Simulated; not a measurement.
# C₂H₁₀AlN₃: a spread of methods and bases, part 2 of 2

Gaussian basis; the settings change from run to run. Earlier steps stand in the parts before.

## 6. r2SCAN50/cc-pVTZ-DK

Options: D4 dispersion, high accuracy, the search for lower states set to light.

in.yaml

```yaml
crystal:
  periodic: [false, false, false]
  atoms:
    - {symbol: C, position_ang: [1.427635, 0.833965, 0.968425]}
    - {symbol: N, position_ang: [0.273286, 0.038793, 0.640945]}
    - {symbol: C, position_ang: [-0.247855, -0.664016, 1.783983]}
    - {symbol: Al, position_ang: [-0.428330, -0.063521, -0.988479]}
    - {symbol: N, position_ang: [0.484673, 0.539008, -2.381542]}
    - {symbol: N, position_ang: [-2.037742, -0.768179, -1.213370]}
    - {symbol: H, position_ang: [1.784912, 1.383450, 0.093804]}
    - {symbol: H, position_ang: [2.261163, 0.218070, 1.340331]}
    - {symbol: H, position_ang: [1.203846, 1.575893, 1.750520]}
    - {symbol: H, position_ang: [-1.102032, -1.286015, 1.504593]}
    - {symbol: H, position_ang: [-0.580256, 0.024991, 2.575925]}
    - {symbol: H, position_ang: [0.506210, -1.328562, 2.233399]}
    - {symbol: H, position_ang: [0.093820, 0.707801, -3.292935]}
    - {symbol: H, position_ang: [1.470878, 0.735830, -2.388481]}
    - {symbol: H, position_ang: [-2.712536, -0.919792, -0.483211]}
    - {symbol: H, position_ang: [-2.420773, -1.050216, -2.099706]}
basis:
  gaussian: {orbitals: cc-pVTZ-DK}
hamiltonian: {xc: {name: r2SCAN50}, dispersion: d4}
accuracy: high
scf: {lower_state_search: light}
```

The run is started by

```sh
> dft run in.yaml --threads 4 --pin off --events-out ev --progress --plain --max-ram 11315MiB
```

The log of the run:

```text
Functional definition: r2SCAN50
  name "r2SCAN50"
  cite "Bursch, Neugebauer, Ehlert & Grimme, J. Chem. Phys. 156, 134105 (2022) doi:10.1063/5.0086040"
  cite "Furness, Kaplan, Ning, Perdew & Sun, J. Phys. Chem. Lett. 11, 8208 (2020) doi:10.1021/acs.jpclett.0c02405"
  cite "Furness, Kaplan, Ning, Perdew & Sun, J. Phys. Chem. Lett. 11, 9248 (2020) doi:10.1021/acs.jpclett.0c03077"
  parent r2scan
  parameter a = 0.5
  parameter k0 = 0.174
  parameter k1 = 0.065
  parameter a1 = 4.9479
  exchange = (1 - a)*r2scan_x(k0 = k0, k1 = k1, a1 = a1) + a*exact_x
  correlation = r2scan_c
6006 factors; integrals over basis functions are off by at most 7.2e-8 eV
mean field evaluation 1: about -13305.7881 eV, gradient 8.0e1 eV
mean field evaluation 2: about -13305.9746 eV, gradient 7.8e1 eV
mean field evaluation 4: about -13318.2899 eV, gradient 2.7e0 eV
mean field evaluation 8: about -13318.4313 eV, gradient 1.5e-1 eV
mean field evaluation 16: about -13318.4313 eV, gradient 2.0e-5 eV
mean field -13318.43133168 eV, -489.4433238822 hartree, gradient 4.3e-8 eV, S^2 0.000000; 0 other end points of the search recorded, 0 dependent functions left out
reference -13318.43133243 eV, -489.4433239096 hartree; 28, 28 occupied and 296, 296 virtual orbitals, 6006 factors
Total energy: -13318.54458972 eV, -489.4474860383 hartree
Relativity: scalar
```

It took 41 s on 4 threads of Arm Neoverse V2, shared host; peak memory 3.6 GiB.

## 7. B3LYP/def2-SVP

Options: D3(BJ) with three-body dispersion.

in.yaml: that of step 6 with these lines changed.

```diff
@@ -20,5 +20,3 @@
 basis:
-  gaussian: {orbitals: cc-pVTZ-DK}
-hamiltonian: {xc: {name: r2SCAN50}, dispersion: d4}
-accuracy: high
-scf: {lower_state_search: light}
+  gaussian: {orbitals: def2-SVP}
+hamiltonian: {xc: {name: B3LYP}, dispersion: d3bjatm}
```

Same command.

The log of the run:

```text
Functional definition: B3LYP
  name "B3LYP"
  cite "Stephens, Devlin, Chabalowski & Frisch, J. Phys. Chem. 98, 11623 (1994) doi:10.1021/j100096a001"
  cite "Becke, Phys. Rev. A 38, 3098 (1988) doi:10.1103/PhysRevA.38.3098"
  cite "Lee, Yang & Parr, Phys. Rev. B 37, 785 (1988) doi:10.1103/PhysRevB.37.785"
  cite "Vosko, Wilk & Nusair, Can. J. Phys. 58, 1200 (1980) doi:10.1139/p80-159"
  parameter a0 = 0.2
  parameter ax = 0.72
  parameter ac = 0.81
  exchange = (1 - a0 - ax)*slater_x + ax*b88_x + a0*exact_x
  correlation = (1 - ac)*vwn_rpa_c + ac*lyp_c
1638 factors; their error is unknown
mean field evaluation 1: about -13279.6977 eV, gradient 9.8e1 eV
mean field evaluation 2: about -13255.8310 eV, gradient 1.4e2 eV
mean field evaluation 4: about -13300.0237 eV, gradient 7.4e0 eV
mean field evaluation 8: about -13300.1720 eV, gradient 3.2e-1 eV
mean field -13300.17221325 eV, -488.7723136564 hartree, gradient 3.4e-5 eV, S^2 0.000000; 0 other end points of the search recorded, 0 dependent functions left out
reference -13300.17249886 eV, -488.7723241524 hartree; 28, 28 occupied and 110, 110 virtual orbitals, 1638 factors
Total energy: -13300.74576036 eV, -488.7933911239 hartree
```

It took 1.5 s on 4 threads of Arm Neoverse V2, shared host; peak memory 0.29 GiB.

## 8. B3LYP5/pcseg-2

Set apart from the defaults: relativity set to scalar.

in.yaml: that of step 7 with these lines changed.

```diff
@@ -20,3 +20,4 @@
 basis:
-  gaussian: {orbitals: def2-SVP}
-hamiltonian: {xc: {name: B3LYP}, dispersion: d3bjatm}
+  gaussian: {orbitals: pcseg-2}
+hamiltonian: {xc: {name: B3LYP5}, pseudopotentials: {relativity: scalar}}
+output: {forces: true}
```

Same command.

The log of the run:

```text
Functional definition: B3LYP5
  name "B3LYP5"
  cite "Stephens, Devlin, Chabalowski & Frisch, J. Phys. Chem. 98, 11623 (1994) doi:10.1021/j100096a001"
  cite "Becke, Phys. Rev. A 38, 3098 (1988) doi:10.1103/PhysRevA.38.3098"
  cite "Lee, Yang & Parr, Phys. Rev. B 37, 785 (1988) doi:10.1103/PhysRevB.37.785"
  cite "Vosko, Wilk & Nusair, Can. J. Phys. 58, 1200 (1980) doi:10.1139/p80-159"
  parameter a0 = 0.2
  parameter ax = 0.72
  parameter ac = 0.81
  exchange = (1 - a0 - ax)*slater_x + ax*b88_x + a0*exact_x
  correlation = (1 - ac)*vwn5_c + ac*lyp_c
1570 factors; their error is unknown
mean field evaluation 1: about -13291.5594 eV, gradient 1.2e2 eV
mean field evaluation 2: about -13243.5703 eV, gradient 1.8e2 eV
mean field evaluation 4: about -13318.9150 eV, gradient 1.6e1 eV
mean field evaluation 8: about -13319.3681 eV, gradient 1.8e-1 eV
mean field evaluation 16: about -13319.3617 eV, gradient 9.9e-5 eV
mean field -13319.36172297 eV, -489.4775151314 hartree, gradient 4.0e-5 eV, S^2 0.000000; 0 other end points of the search recorded, 0 dependent functions left out
the calculation of the forces begins
reference -13319.36205715 eV, -489.4775274123 hartree; 28, 28 occupied and 296, 296 virtual orbitals, 1570 factors
Total energy: -13319.36205715 eV, -489.4775274123 hartree
Relativity: scalar
Atom 0 at     1.427635     0.833965     0.968425 Å, force     0.302132     0.222679     0.050667 eV/Å
Atom 1 at     0.273286     0.038793     0.640945 Å, force    -0.103960    -0.015090    -0.241477 eV/Å
Atom 2 at    -0.247855    -0.664016     1.783983 Å, force    -0.161524    -0.202097     0.276609 eV/Å
Atom 3 at    -0.428330    -0.063521    -0.988479 Å, force     0.007740     0.000069     0.018049 eV/Å
Atom 4 at     0.484673     0.539008    -2.381542 Å, force    -0.004701    -0.001953    -0.027278 eV/Å
Atom 5 at    -2.037742    -0.768179    -1.213370 Å, force    -0.016964    -0.000553    -0.019687 eV/Å
Atom 6 at     1.784912     1.383450     0.093804 Å, force     0.000484    -0.024010     0.068253 eV/Å
Atom 7 at     2.261163     0.218070     1.340331 Å, force    -0.025398     0.033745    -0.013652 eV/Å
Atom 8 at     1.203846     1.575893     1.750520 Å, force     0.019400    -0.025508    -0.031540 eV/Å
Atom 9 at    -1.102032    -1.286015     1.504593 Å, force     0.048242     0.031197     0.044379 eV/Å
Atom 10 at    -0.580256     0.024991     2.575925 Å, force     0.009066    -0.036041    -0.023862 eV/Å
Atom 11 at     0.506210    -1.328562     2.233399 Å, force    -0.037292     0.022919    -0.010290 eV/Å
Atom 12 at     0.093820     0.707801    -3.292935 Å, force     0.014535     0.009409    -0.040541 eV/Å
Atom 13 at     1.470878     0.735830    -2.388481 Å, force     0.023524     0.018792    -0.029895 eV/Å
Atom 14 at    -2.712536    -0.919792    -0.483211 Å, force    -0.035945    -0.020405    -0.002762 eV/Å
Atom 15 at    -2.420773    -1.050216    -2.099706 Å, force    -0.039338    -0.013151    -0.016972 eV/Å
Dipole moment:    -0.042641    -0.006201    -0.099011 e Å
```

Wall time 7.5 s (4 threads of Arm Neoverse V2, shared host); peak memory 1.1 GiB.

Largest force 0.379 eV/Å, dipole 0.52 D.

## 9. SVWN5/ANO-RCC-VTZP

This run has high accuracy.

in.yaml: that of step 8 with these lines changed.

```diff
@@ -20,4 +20,4 @@
 basis:
-  gaussian: {orbitals: pcseg-2}
-hamiltonian: {xc: {name: B3LYP5}, pseudopotentials: {relativity: scalar}}
-output: {forces: true}
+  gaussian: {orbitals: ANO-RCC-VTZP}
+hamiltonian: {xc: {name: SVWN5}}
+accuracy: high
```

Same command.

The log of the run:

```text
Functional definition: SVWN5
  name "SVWN5"
  cite "Dirac, Proc. Camb. Phil. Soc. 26, 376 (1930) doi:10.1017/S0305004100016108"
  cite "Slater, Phys. Rev. 81, 385 (1951) doi:10.1103/PhysRev.81.385"
  cite "Vosko, Wilk & Nusair, Can. J. Phys. 58, 1200 (1980) doi:10.1139/p80-159"
  exchange = slater_x
  correlation = vwn5_c
6310 factors; integrals over basis functions are off by at most 3.6e-9 eV
mean field evaluation 1: about -13203.7921 eV, gradient 1.3e2 eV
mean field evaluation 2: about -13044.6837 eV, gradient 2.5e2 eV
mean field evaluation 4: about -13236.5751 eV, gradient 3.7e1 eV
mean field evaluation 8: about -13239.2714 eV, gradient 2.4e-1 eV
mean field evaluation 16: about -13239.2671 eV, gradient 1.1e-4 eV
mean field -13239.26710615 eV, -486.5340922536 hartree, gradient 4.4e-8 eV, S^2 0.000000; 0 other end points of the search recorded, 0 dependent functions left out
reference -13239.26711551 eV, -486.5340925973 hartree; 28, 28 occupied and 296, 296 virtual orbitals, 6310 factors
Total energy: -13239.26711551 eV, -486.5340925973 hartree
Relativity: scalar
```

Wall time 1.9 min (4 threads of Arm Neoverse V2, shared host); peak memory 4.3 GiB.

## 10. revPBE/aug-cc-pVTZ

Options: atoms shaken by 0.03 Å, D4 dispersion, relativity set to scalar.

in.yaml

```yaml
crystal:
  periodic: [false, false, false]
  atoms:
    - {symbol: C, position_ang: [1.449213, 0.877912, 0.938132]}
    - {symbol: N, position_ang: [0.256898, -0.011944, 0.623775]}
    - {symbol: C, position_ang: [-0.248822, -0.676849, 1.789003]}
    - {symbol: Al, position_ang: [-0.514265, -0.074027, -0.943412]}
    - {symbol: N, position_ang: [0.554110, 0.527549, -2.386860]}
    - {symbol: N, position_ang: [-2.017761, -0.752474, -1.211782]}
    - {symbol: H, position_ang: [1.808582, 1.372042, 0.060454]}
    - {symbol: H, position_ang: [2.257849, 0.258018, 1.380916]}
    - {symbol: H, position_ang: [1.196291, 1.565314, 1.720061]}
    - {symbol: H, position_ang: [-1.085405, -1.289653, 1.501549]}
    - {symbol: H, position_ang: [-0.576184, 0.013195, 2.581513]}
    - {symbol: H, position_ang: [0.518344, -1.326579, 2.204026]}
    - {symbol: H, position_ang: [0.128667, 0.693056, -3.298578]}
    - {symbol: H, position_ang: [1.527452, 0.713869, -2.365277]}
    - {symbol: H, position_ang: [-2.705728, -0.903885, -0.490858]}
    - {symbol: H, position_ang: [-2.396475, -1.117333, -2.075180]}
basis:
  gaussian: {orbitals: aug-cc-pVTZ}
hamiltonian: {xc: {name: revPBE}, dispersion: d4, pseudopotentials: {relativity: scalar}}
```

Same command.

The log of the run:

```text
Functional definition: revPBE
  name "revPBE"
  cite "Zhang & Yang, Phys. Rev. Lett. 80, 890 (1998) doi:10.1103/PhysRevLett.80.890"
  cite "Perdew, Burke & Ernzerhof, Phys. Rev. Lett. 77, 3865 (1996) doi:10.1103/PhysRevLett.77.3865"
  parameter kappa = 1.245
  parameter beta = 0.06672455060314922
  exchange = pbe_x(kappa = kappa, mu = beta*pi^2/3)
  correlation = pbe_c(beta = beta)
2001 factors; their error is unknown
mean field evaluation 1: about -13283.2457 eV, gradient 1.3e2 eV
mean field evaluation 2: about -13062.1203 eV, gradient 2.8e2 eV
mean field evaluation 4: about -13315.5223 eV, gradient 4.4e1 eV
mean field evaluation 8: about -13319.3521 eV, gradient 5.6e-1 eV
mean field evaluation 16: about -13319.2820 eV, gradient 2.0e-3 eV
mean field -13319.28196266 eV, -489.4745839942 hartree, gradient 6.5e-5 eV, S^2 0.000000; 0 other end points of the search recorded, 0 dependent functions left out
reference -13319.28206724 eV, -489.4745878375 hartree; 28, 28 occupied and 482, 482 virtual orbitals, 2001 factors
Total energy: -13320.29324055 eV, -489.5117477713 hartree
Relativity: scalar
```

Run time: 9.5 s. Hardware: 4 threads of Arm Neoverse V2, shared host; peak memory 1.2 GiB.

## 11. All runs side by side

| level | charge | multiplicity | geometry | functions | energy (eV) | time |
| --- | --- | --- | --- | --- | --- | --- |
| RPBE/ANO-RCC-VTZP | 0 | 1 | relaxed, point charge | 324 | -13326.490 | 4.8 min |
| CAM-B3LYP/def2-SVPD | 0 | 3 | shaken | 204 | -13287.714 | 25 s |
| revPBE/def2-TZVPP | 0 | 1 | scaled | 337 | -13305.553 | 26 s |
| B3LYP/def2-TZVPD | 0 | 1 | relaxed | 318 | -13310.743 | 8.5 s |
| r2SCAN50/cc-pVTZ-DK | 0 | 1 | relaxed | 324 | -13318.545 | 41 s |
| B3LYP/def2-SVP | 0 | 1 | relaxed | 138 | -13300.746 | 1.5 s |
| B3LYP5/pcseg-2 | 0 | 1 | relaxed | 324 | -13319.362 | 7.5 s |
| SVWN5/ANO-RCC-VTZP | 0 | 1 | relaxed | 324 | -13239.267 | 1.9 min |
| revPBE/aug-cc-pVTZ | 0 | 1 | shaken | 510 | -13320.293 | 9.5 s |

## 12. Summary of results

The summary covers parts 1 to 2.

| quantity | value |
| --- | --- |
| runs | 9 |
| quickest | B3LYP/def2-SVP, 1.5 s |
| slowest | RPBE/ANO-RCC-VTZP, 4.8 min |
| spread of total energies, same state and geometry | 80.1 eV |

Run time spans a factor of 193, from B3LYP/def2-SVP to RPBE/ANO-RCC-VTZP. The jobs differ in tasks and options as well as level. Total energies at one charge and spin differ by 80 eV between levels, so only differences within one level mean anything. Some of these runs are scalar-relativistic and others not, which shifts the totals of all-electron atoms past neon by several eV an atom and more; core potentials, where a basis has them, take the core out of the total altogether. At the PBE0-D4/def2-TZVP geometry and in the same state, the sound runs without point charges leave forces up to 0.38 eV/Å (B3LYP5/pcseg-2).
